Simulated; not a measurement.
# NiSbS: from the listed structure to its properties, part 4 of 4

The task, for NiSbS: find the equilibrium cell and see whether it has a gap, which orbitals make up the states near it and how charge is shared.

DFT r2SCAN, scalar-relativistic, plane waves, PAW.

## (5) Bands, states and charges

The input, input.yaml:

```yaml
crystal:
  lattice:
    - [5.93292077, 0.0, 0.0]
    - [0.0, 5.93292077, 0.0]
    - [0.0, 0.0, 5.93292077]
  atoms:
    - { symbol: Ni, position: [0.9830746724, 0.9830746724, 0.9830746724] }
    - { symbol: Ni, position: [0.5169253276, 0.0169253276, 0.4830746724] }
    - { symbol: Ni, position: [0.4830746724, 0.5169253276, 0.0169253276] }
    - { symbol: Ni, position: [0.0169253276, 0.4830746724, 0.5169253276] }
    - { symbol: Sb, position: [0.6271182592, 0.6271182592, 0.6271182592] }
    - { symbol: Sb, position: [0.8728817408, 0.3728817408, 0.1271182592] }
    - { symbol: Sb, position: [0.1271182592, 0.8728817408, 0.3728817408] }
    - { symbol: Sb, position: [0.3728817408, 0.1271182592, 0.8728817408] }
    - { symbol: S, position: [0.3808225424, 0.3808225424, 0.3808225424] }
    - { symbol: S, position: [0.1191774576, 0.6191774576, 0.8808225424] }
    - { symbol: S, position: [0.8808225424, 0.1191774576, 0.6191774576] }
    - { symbol: S, position: [0.6191774576, 0.8808225424, 0.1191774576] }
basis:
  ecutwfc: 500
kpoints:
  mp_grid: { grid: [6, 6, 6] }
  band_path:
    path:
      - [[0.0, 0.0, 0.0], [0.0, 0.5, 0.0], [0.5, 0.5, 0.0], [0.0, 0.0, 0.0], [0.5, 0.5, 0.5], [0.0, 0.5, 0.0]]
      - [[0.5, 0.5, 0.5], [0.5, 0.5, 0.0], [0.5, 0.0, 0.0]]
    npoints: 10
hamiltonian:
  xc: r2scan
scf:
  occupations: { method: gaussian, width: 0.1 }
  n_extra_bands: 30
output:
  forces: true
  stress: true
  eigenvalues: true
  populations: true
  dos: { projected: true, de: 0.02, nscf_kmesh: { grid: [9, 9, 9] } }
  bader: false
  write_density: true
  write_potential: true
  elf: true
  volumetric_format: npy
```

Run with:

```sh
$ dft run input.yaml --threads 8 --pin off --max-ram 22528MiB --backend cpu --events-out ev --progress --plain --runs-dir out
```

The log of the run:

```text
Warning: RAYON_NUM_THREADS=8 ignored (pool sized by the plan → 8); use --threads N
scf.n_extra_bands = 30 over 78 filled bands (N_el = 156.0): the run solves 108 bands
Engine: dft, x86_64-unknown-linux-gnu
Pseudopotentials: kind: paw
Pseudopotential: Ni, paw, valence charge 18, recommended cutoff 500 eV (meta_gga), Ni.paw
Pseudopotential: Sb, paw, valence charge 15, recommended cutoff 500 eV (meta_gga), Sb.paw
Pseudopotential: S, paw, valence charge 6, recommended cutoff 500 eV (meta_gga), S.paw
Functional definition: r2SCAN
  parameter k0 = 0.174
  parameter k1 = 0.065
  parameter a1 = 4.9479
  exchange = r2scan_x(k0 = k0, k1 = k1, a1 = a1)
  correlation = r2scan_c
Crystal: 12 atoms, lattice volume = 208.836 Å³
Basis set: ecut = 500 eV, 5377 PW (Γ), exchange–correlation on 180×180×180 points (64 copies of the dense FFT grid, shifted against one another)
Bands: 108, of which v1, the nominal top of the filled ones, is band 78 counted from 1 (77 counted from 0)
Symmetry: 12 space group operations
Space group: P213 (ITA 198), of the structure as read, at distance tolerance 5.9e-5 Å
k-points: 24 of 216 (time reversal used)
Non-local potential: Ni, projectors of the file, l = 0: 3, l = 1: 2, l = 2: 3, l = 3: 1
Non-local potential: Sb, projectors of the file, l = 0: 2, l = 1: 2, l = 2: 2, l = 3: 2
Non-local potential: S, projectors of the file, l = 0: 2, l = 1: 2, l = 2: 2
PAW form: soft (Blöchl's): semilocal exchange-correlation on the pseudo side does not see the compensation charge
PAW frozen core: Ni, regenerated for the run's functional (the file was generated under x = pbe(κ = 0.804, μ = 0.2195149727645171), c = pbe(β = 0.06672455060314922))
PAW frozen core: Sb, regenerated for the run's functional (the file was generated under x = pbe(κ = 0.804, μ = 0.2195149727645171), c = pbe(β = 0.06672455060314922))
PAW frozen core: S, regenerated for the run's functional (the file was generated under x = pbe(κ = 0.804, μ = 0.2195149727645171), c = pbe(β = 0.06672455060314922))
PAW one-centre angular grid: Ni, 590 points (default); XC on 160 Gauss nodes
PAW one-centre angular grid: Sb, 590 points (default); XC on 160 Gauss nodes
PAW one-centre angular grid: S, 302 points (default); XC on 160 Gauss nodes
Initial density: superposition of atomic densities (neutral atoms: chi_scale 0, normalization atom), corrected by the library's trained network
Initial wavefunctions: pseudopotential atomic-orbital guess
Functional: x = r2scan, c = r2scan; τ floored in thin density (d = 2e-4 eV/Å³)
SCF iter   1: F=—  HF=-53004.844850 eV  |F-HF|=—  |Δ(HF+E_count)|=         —  Δρ=2.35e-2  dr2=9.39e-1  dr2_τ=2.01e-1  ethr=1.77e-3  ⟨swp⟩=5.9  Hψ=10599  notcnv=0  defer=313
preconditioner: auto → Kerker (q_TF=auto, 2.599 Å⁻¹)  [metal: Δε(μ)=0.022 eV  Ē_g=11.060 eV  σ=0.100 eV  W_gap=0.12  n_scr=80 (ndim 8)  ℏωp=23.6 eV  f_vac=0.000  D(μ)=4.52/eV (n_scr^D=26)]
SCF iter   2: F=—  HF=-53005.286608 eV  |F-HF|=—  |Δ(HF+E_count)|=   4.42e-1  Δρ=3.04e-2  dr2=1.25e0  dr2_τ=8.72e-3  ethr=6.02e-4  ⟨swp⟩=2.6  Hψ=3800  notcnv=0  defer=508
SCF iter   3: F=—  HF=-53005.145581 eV  |F-HF|=—  |Δ(HF+E_count)|=   1.41e-1  Δρ=4.77e-3  dr2=2.03e-2  dr2_τ=6.95e-4  ethr=6.02e-4  ⟨swp⟩=2.0  Hψ=2782  notcnv=0  defer=508
SCF iter   4: F=—  HF=-53005.145629 eV  |F-HF|=—  |Δ(HF+E_count)|=   4.81e-5  Δρ=3.92e-3  dr2=2.12e-2  dr2_τ=3.13e-4  ethr=1.30e-5  ⟨swp⟩=2.1  Hψ=4430  notcnv=0  defer=508
SCF iter   5: F=—  HF=-53005.145345 eV  |F-HF|=—  |Δ(HF+E_count)|=   2.84e-4  Δρ=1.14e-3  dr2=1.88e-3  dr2_τ=3.14e-5  ethr=1.30e-5  ⟨swp⟩=1.2  Hψ=2114  notcnv=0  defer=508
SCF iter   6: F=—  HF=-53005.145516 eV  |F-HF|=—  |Δ(HF+E_count)|=   1.72e-4  Δρ=6.17e-4  dr2=5.53e-4  dr2_τ=2.53e-6  ethr=1.21e-6  ⟨swp⟩=2.1  Hψ=3613  notcnv=0  defer=508
SCF iter   7: F=—  HF=-53005.145529 eV  |F-HF|=—  |Δ(HF+E_count)|=   1.23e-5  Δρ=2.61e-4  dr2=1.05e-4  dr2_τ=5.26e-7  ethr=3.55e-7  ⟨swp⟩=1.2  Hψ=2100  notcnv=0  defer=508
SCF iter   8: F=—  HF=-53005.145511 eV  |F-HF|=—  |Δ(HF+E_count)|=   1.73e-5  Δρ=2.31e-5  dr2=8.76e-7  dr2_τ=1.59e-8  ethr=6.74e-8  ⟨swp⟩=2.0  Hψ=2933  notcnv=0  defer=508
SCF iter   9: F=—  HF=-53005.145447 eV  |F-HF|=—  |Δ(HF+E_count)|=   6.39e-5  Δρ=7.15e-6  dr2=7.82e-8  dr2_τ=2.20e-9  ethr=6.41e-11  ⟨swp⟩=15.2  Hψ=23034  notcnv=0
SCF iter  10: F=-53005.145447 eV  HF=-53005.145447 eV  |F-HF|=1.85e-8  |Δ(HF+E_count)|=   2.75e-8  Δρ=3.67e-6  dr2=2.33e-8  dr2_τ=2.60e-10  ethr=5.01e-11  ⟨swp⟩=6.0  Hψ=14542  notcnv=0
SCF 1 converged in 10 iterations: F = -53005.145447 eV  dr2 = 2.33e-8
NSCF: frozen V_eff on 72 k-points
NSCF: frozen V_eff on 45 k-points
SCF converged after 10 iterations
Free energy (F): -53005.145447 eV
Harris-Foulkes:  -53005.145447 eV  (|F-HF|=1.85e-8)
Internal energy: -53005.121518 eV  (E = F + TS)
E sigma→0 (E₀):  -53005.133483 eV
Entropy (-TS):   -0.023929 eV (-1.994 meV/atom)
Fermi energy:    12.796939 eV
--- Per-component energies (eV) ---
  E_band       = -2074.974719
  E_kinetic    = 2391.662006
  E_local      = -24386.870067  (includes V_loc(G=0)·N_el)
  E_nonlocal   = 4143.479225
  E_hartree    = 10637.221368
  E_xc         = -1193.241471
  E_vxc        = -1257.977462  (∫ρ·V_xc dr)
  E_paw        = -27438.252333  (= ΣΔE_a)
  E_vpaw       = -4318.597056  (= ΣTr[D̂ρ^β])
  E_aug_tail   = 0.000954  (compensation charges beyond the density's cutoff)
  E_vtau       = 78.908859  (kinetic-family band-sum trace: ∫τ·v_τ [+ j·A + Jᵃ·Aᵃ] dr)
  E_ewald      = -17159.506006
  E_core_change = 0.384807  (= ΣΔE_core)
  E_smearing   = -0.023929  (= −TS)
  E_closure    = 0.000000  (closes the sum)
  Σ components = -53005.145447   (vs F -53005.145447, Δ=0.00e0)
--- Forces (eV/Å), atoms counted from 1 ---
  atom   1  Ni     0.00338257     0.00338257     0.00338257
  atom   2  Ni    -0.00338257    -0.00338257     0.00338257
  atom   3  Ni     0.00338257    -0.00338257    -0.00338257
  atom   4  Ni    -0.00338257     0.00338257    -0.00338257
  atom   5  Sb     0.00265941     0.00265941     0.00265941
  atom   6  Sb    -0.00265941    -0.00265941     0.00265941
  atom   7  Sb     0.00265941    -0.00265941    -0.00265941
  atom   8  Sb    -0.00265941     0.00265941    -0.00265941
  atom   9  S      0.00474550     0.00474550     0.00474550
  atom  10  S     -0.00474550    -0.00474550     0.00474550
  atom  11  S      0.00474550    -0.00474550    -0.00474550
  atom  12  S     -0.00474550     0.00474550    -0.00474550
  max |Σ_I F_I| component: 3.21e-17 eV/Å
--- Stress (GPa, compression-positive) ---
        0.035155      -0.000000       0.000000
       -0.000000       0.035155      -0.000000
        0.000000       0.000000       0.035155
  P = ⅓ Tr σ = 0.0352 GPa (0.352 kbar)
--- Band table (eV; the first three rows and the last of 24) ---
  k-point 0: bands = ["-94.3529", "-94.3529", "-94.3529", "-94.3529", "-53.2949", "-53.2949", "-53.2949", "-53.2947", "-53.2947", "-53.2947", "-53.2947", "-53.2947", "-53.2712", "-53.2712", "-53.2712", "-53.2712", "-17.5791", "-17.5698", "-17.5698", "-17.5698", "-17.5240", "-17.5240", "-17.5240", "-17.5159", "-17.5159", "-17.5065", "-17.5065", "-17.5065", "-17.4278", "-17.4278", "-17.4278", "-17.4144", "-17.4144", "-17.4144", "-17.3999", "-17.3999", "-3.0736", "-1.4891", "-1.4891", "-1.4891", "2.6539", "2.6539", "2.6539", "3.2612", "6.5539", "6.5539", "6.5539", "7.3876", "7.3876", "7.3876", "7.7984", "7.7984", "8.0102", "8.0102", "8.0102", "8.9689", "9.0002", "9.0002", "9.0002", "9.5944", "9.5944", "10.4139", "10.4139", "10.4139", "10.5639", "10.5639", "10.5639", "10.5915", "10.5915", "10.7505", "10.8873", "10.8873", "10.8873", "11.2438", "11.2438", "11.2438", "12.1604", "12.1604", "12.1604", "13.8150", "14.4245", "14.4245", "14.4245", "15.5456", "15.5456", "16.5264", "16.5264", "16.5264", "19.1170", "19.1170", "19.1170", "19.5252", "19.8707", "19.8707", "19.8707", "21.3052", "21.5346", "21.5346", "21.5346", "21.8919", "21.8919", "22.1095", "22.1095", "22.1095", "23.0409", "23.0409", "23.0409", "23.8979"]
  k-point 1: bands = ["-94.3529", "-94.3529", "-94.3529", "-94.3529", "-53.2949", "-53.2949", "-53.2949", "-53.2947", "-53.2947", "-53.2947", "-53.2947", "-53.2947", "-53.2712", "-53.2712", "-53.2712", "-53.2712", "-17.5788", "-17.5717", "-17.5696", "-17.5685", "-17.5248", "-17.5233", "-17.5225", "-17.5175", "-17.5163", "-17.5101", "-17.5054", "-17.5039", "-17.4285", "-17.4280", "-17.4262", "-17.4151", "-17.4146", "-17.4122", "-17.4010", "-17.4006", "-2.9916", "-1.6912", "-1.4701", "-1.3970", "2.2950", "2.7075", "3.0727", "3.1188", "6.3796", "6.3876", "6.6115", "7.0403", "7.2604", "7.5051", "7.5725", "8.0396", "8.0849", "8.2204", "8.3410", "8.8062", "8.9587", "9.0482", "9.5211", "9.6324", "9.6801", "10.2784", "10.3067", "10.4572", "10.5303", "10.5646", "10.5945", "10.6041", "10.6233", "10.7213", "10.7639", "10.9252", "10.9601", "11.1669", "11.2688", "11.4810", "12.1328", "12.2629", "12.3955", "13.7543", "14.4286", "14.6215", "14.6448", "14.9258", "15.5409", "16.2148", "16.3539", "16.4870", "18.8821", "19.0226", "19.2240", "19.4782", "19.6456", "19.6923", "20.0753", "20.7418", "20.7451", "21.0931", "21.4251", "21.5704", "21.9130", "22.4021", "22.5128", "22.5619", "23.0884", "23.3019", "23.4677", "23.6462"]
  k-point 2: bands = ["-94.3529", "-94.3529", "-94.3529", "-94.3529", "-53.2949", "-53.2949", "-53.2948", "-53.2948", "-53.2947", "-53.2947", "-53.2947", "-53.2947", "-53.2712", "-53.2712", "-53.2712", "-53.2712", "-17.5777", "-17.5739", "-17.5690", "-17.5681", "-17.5246", "-17.5212", "-17.5206", "-17.5204", "-17.5173", "-17.5142", "-17.5034", "-17.5024", "-17.4288", "-17.4284", "-17.4235", "-17.4172", "-17.4122", "-17.4089", "-17.4040", "-17.4026", "-2.7573", "-2.0206", "-1.4248", "-1.3676", "2.1781", "2.6316", "3.0325", "3.2986", "6.0664", "6.1144", "6.4604", "7.0280", "7.1752", "7.2483", "7.8818", "7.9905", "8.2806", "8.4496", "8.6862", "8.8068", "9.1080", "9.1914", "9.7398", "9.9613", "9.9656", "10.0707", "10.2010", "10.4211", "10.4921", "10.5461", "10.6073", "10.6139", "10.6933", "10.6951", "10.7713", "10.9874", "11.0217", "11.0516", "11.2988", "11.5419", "12.2554", "12.4964", "12.9492", "13.6375", "14.1221", "14.4202", "14.8484", "15.1281", "15.4770", "15.8088", "15.8938", "16.3101", "18.3854", "18.4383", "18.6678", "19.2355", "19.2802", "19.6267", "19.8936", "20.6199", "20.8032", "20.8914", "21.1608", "21.4776", "22.2917", "22.4443", "22.6238", "22.6968", "23.0883", "23.1354", "23.2775", "23.2818"]
  k-point 23: bands = ["-94.3529", "-94.3529", "-94.3529", "-94.3529", "-53.2949", "-53.2949", "-53.2949", "-53.2949", "-53.2947", "-53.2947", "-53.2947", "-53.2947", "-53.2712", "-53.2712", "-53.2712", "-53.2712", "-17.5723", "-17.5723", "-17.5723", "-17.5723", "-17.5250", "-17.5250", "-17.5250", "-17.5250", "-17.5063", "-17.5063", "-17.5063", "-17.5063", "-17.4205", "-17.4205", "-17.4205", "-17.4205", "-17.4105", "-17.4105", "-17.4105", "-17.4105", "-1.8003", "-1.8003", "-1.8003", "-1.8003", "2.0511", "2.0511", "2.0511", "2.0511", "6.8585", "6.8585", "6.8585", "6.8585", "8.3404", "8.3404", "8.3404", "8.3404", "8.4673", "8.4673", "8.4673", "8.4673", "10.2822", "10.2822", "10.2822", "10.2822", "10.3275", "10.3275", "10.3275", "10.3275", "10.5629", "10.5629", "10.5629", "10.5629", "10.6781", "10.6781", "10.6781", "10.6781", "11.1180", "11.1180", "11.1180", "11.1180", "12.2757", "12.2757", "12.2757", "12.2757", "14.2394", "14.2394", "14.2394", "14.2394", "15.1658", "15.1658", "15.1658", "15.1658", "18.5997", "18.5997", "18.5997", "18.5997", "20.1368", "20.1368", "20.1368", "20.1368", "20.1690", "20.1690", "20.1690", "20.1690", "21.7440", "21.7440", "21.7440", "21.7440", "22.1957", "22.1957", "22.1957", "22.1957"]
--- Löwdin populations: 12 sites ---
  site symbol       q [e]
     0     Ni     17.4966
     1     Ni     17.4966
     2     Ni     17.4966
     3     Ni     17.4966
     4     Sb     14.7429
     5     Sb     14.7429
     6     Sb     14.7429
     7     Sb     14.7429
     8      S      6.4651
     9      S      6.4651
    10      S      6.4651
    11      S      6.4651
  spilling = 0.007572 (of n_electrons = 156.000000)
```

It took 2.3 min on 8 threads of an x86-64 CPU, shared host; peak memory 2.8 GiB.

Site by site:

| atom | Löwdin electrons |
| --- | --- |
| Ni1 | 17.50 |
| Ni2 | 17.50 |
| Ni3 | 17.50 |
| Ni4 | 17.50 |
| Sb5 | 14.74 |
| Sb6 | 14.74 |
| Sb7 | 14.74 |
| Sb8 | 14.74 |
| S9 | 6.47 |
| S10 | 6.47 |
| S11 | 6.47 |
| S12 | 6.47 |

The Löwdin counts miss 1.18 of the 156 electrons, which the atomic orbitals do not span, so they are no charges.

bands.tsv at the labelled points (eV, zero at the Fermi level; the bands nearest the Fermi level):

```tsv
point	band 75	band 76	band 77	band 78	band 79	band 80	band 81	band 82
Γ	-1.55	-1.55	-0.64	-0.64	-0.64	1.02	1.63	1.63
X	-1.47	-1.47	-0.35	-0.35	0.89	0.89	1.28	1.28
M	-1.38	-1.38	0.24	0.24	0.32	0.32	0.90	0.90
Γ	-1.55	-1.55	-0.64	-0.64	-0.64	1.02	1.63	1.63
R	-1.68	-1.68	-0.52	-0.52	-0.52	-0.52	1.44	1.44
X	-1.47	-1.47	-0.35	-0.35	0.89	0.89	1.28	1.28
R	-1.68	-1.68	-0.52	-0.52	-0.52	-0.52	1.44	1.44
M	-1.38	-1.38	0.24	0.24	0.32	0.32	0.90	0.90
X1	-1.47	-1.47	-0.35	-0.35	0.89	0.89	1.28	1.28
```

Counts of states by energy window (eV from the Fermi level), total and by projection:

```csv
from,to,total,Ni 4s,Ni 3d,Sb 5p,S 3p
-8,-7,0.00,0.00,0.00,0.00,0.00
-7,-6,6.68,0.46,0.46,1.94,3.46
-6,-5,5.69,0.29,0.77,1.38,2.81
-5,-4,8.97,0.14,2.54,1.12,4.67
-4,-3,8.12,0.22,3.28,1.84,2.39
-3,-2,23.35,0.18,18.60,2.38,1.54
-2,-1,11.19,0.04,7.24,1.60,1.83
-1,0,4.09,0.03,2.37,0.47,0.77
0,1,3.99,0.06,1.46,1.39,0.59
1,2,6.98,0.11,1.65,3.51,1.12
2,3,5.23,0.12,0.56,2.78,1.24
3,4,3.71,0.06,0.21,2.16,0.91
4,5,0.11,0.05,0.00,0.01,0.01
5,6,6.46,2.18,0.08,0.64,0.52
```

A further 88 or so states lie below the table's range.

Density in a lattice plane of the grid's cell (edges 5.93 and 5.93 Å, at 0.119 of the third edge), which holds Sb and S.

Values in e/Å³, 12 rows by 12 columns:
```
 0.68  0.37  0.39  1.38 10.42  9.62  1.03  0.22  0.08  0.09  0.19  0.47
 0.28  0.21  0.31  1.43 11.27 10.42  1.10  0.22  0.08  0.12  0.26  0.34
 0.48  0.19  0.17  0.47  1.42  1.38  0.50  0.19  0.14  0.36  0.81  0.90
 0.87  0.25  0.10  0.16  0.31  0.40  0.34  0.21  0.26  0.80  0.92  0.84
 0.93  0.27  0.09  0.10  0.18  0.41  0.91  0.55  0.35  0.92  0.86  0.69
 0.56  0.21  0.10  0.11  0.20  0.88  4.14  1.95  0.34  0.51  0.88  0.92
 0.22  0.15  0.12  0.14  0.22  0.56  1.85  1.03  0.22  0.18  0.25  0.27
 0.11  0.12  0.12  0.12  0.15  0.22  0.28  0.21  0.11  0.08  0.08  0.10
 0.13  0.12  0.10  0.08  0.08  0.10  0.12  0.12  0.10  0.08  0.10  0.12
 0.22  0.15  0.10  0.08  0.07  0.08  0.11  0.14  0.13  0.13  0.18  0.23
 0.48  0.26  0.17  0.17  0.22  0.22  0.19  0.17  0.15  0.16  0.25  0.43
 1.14  0.45  0.30  0.49  1.10  1.03  0.42  0.20  0.12  0.13  0.26  0.73
```
Columns run along the first of these edges and rows up along the second, over one cell in 12 and 12 even steps from the bottom left corner. Atoms in the plane (fractional): Sb at (0.37, 0.87), S at (0.88, 0.62).

ELF in the same plane.

Ten even steps from ' ' (0.00) to '@' (0.88):
```
::::::==**++--::    ..::------....  ....::::::::
..::::==**==--        ..------..      ..........
....::==++==--        ..------..    ..--------::
==--::--====--::      ::--==--..  ::==##%%%%%%**
%%++--::--====----::--====++--..::==##@@@@@@@@@@
@@##==....--========++++**++--::==##@@@@%%##%%@@
%%%%++::  ..--==++++++====--::::++%%@@%%--..::**
%%%%++::    ..::----::::::::....==%%@@%%::  ..**
@@%%++::..  ....::::::::::::::..--##@@@@##==++%%
%%##==::......::....::::----::....++%%@@@@%%%%@@
**==--......::::::....::::::::::..--**##########
--::::....::::::::::....::::::::..::::--======--
....::::::::::::::::............................
..::::::::........::..............          ....
::::::::::....    ..................  ......::::
------::::..            ....::::::......::--====
------::::::..............::::::::....::--======
::::::::----------::::::::----::::::::--====----
::::::::==++++==--------------::::..::------::::
::::::--++**====--------------::......::::::::::
```
Columns run along the first of these edges and rows up along the second, over one cell in 24 and 20 even steps from the bottom left corner. Atoms in the plane (fractional): Sb at (0.37, 0.87), S at (0.88, 0.62).

Both are smooth fields of the valence electrons: close to the nuclei they are not physical.

Maxima of ELF outside the ion cores: 0.89 in the shell around S, 0.8 Å from S; 0.87 on the S–Sb line, 0.9 Å from S; 0.58 between the atoms, 1.3 Å from Sb.

## (6) Outcome

The summary covers parts 1 to 4. Changes of volume or cell count from the first structure of part 1.

```
                                                               quantity                                                                      value
                                                           relaxed cell  a = 5.933 Å, b = 5.933 Å, c = 5.933 Å, α = 90.00°, β = 90.00°, γ = 90.00°
                                                   space group (0.01 Å)                                                            P2_13 (No. 198)
                                                                 volume                                                              17.40 Å³/atom
formation energy (elements from runs with the same settings, not shown)                                                              -0.35 eV/atom
                                                                    gap                                                               none (metal)
                                              states at the Fermi level                                                       3.52 per eV per cell
```

What this shows: Relaxation raised the volume by 1.2 %. There is no gap at this level. Of the projected weight within 0.25 eV of the Fermi level, the largest part is Ni 3d (54 %) and S 3p (21 %). Other magnetic orders or occupations could lie lower; they were not searched in full. These runs have no spin-orbit coupling; with Sb it would split and shift bands. Some metallic runs here have no spin polarisation while others do, so their energies compare only roughly.
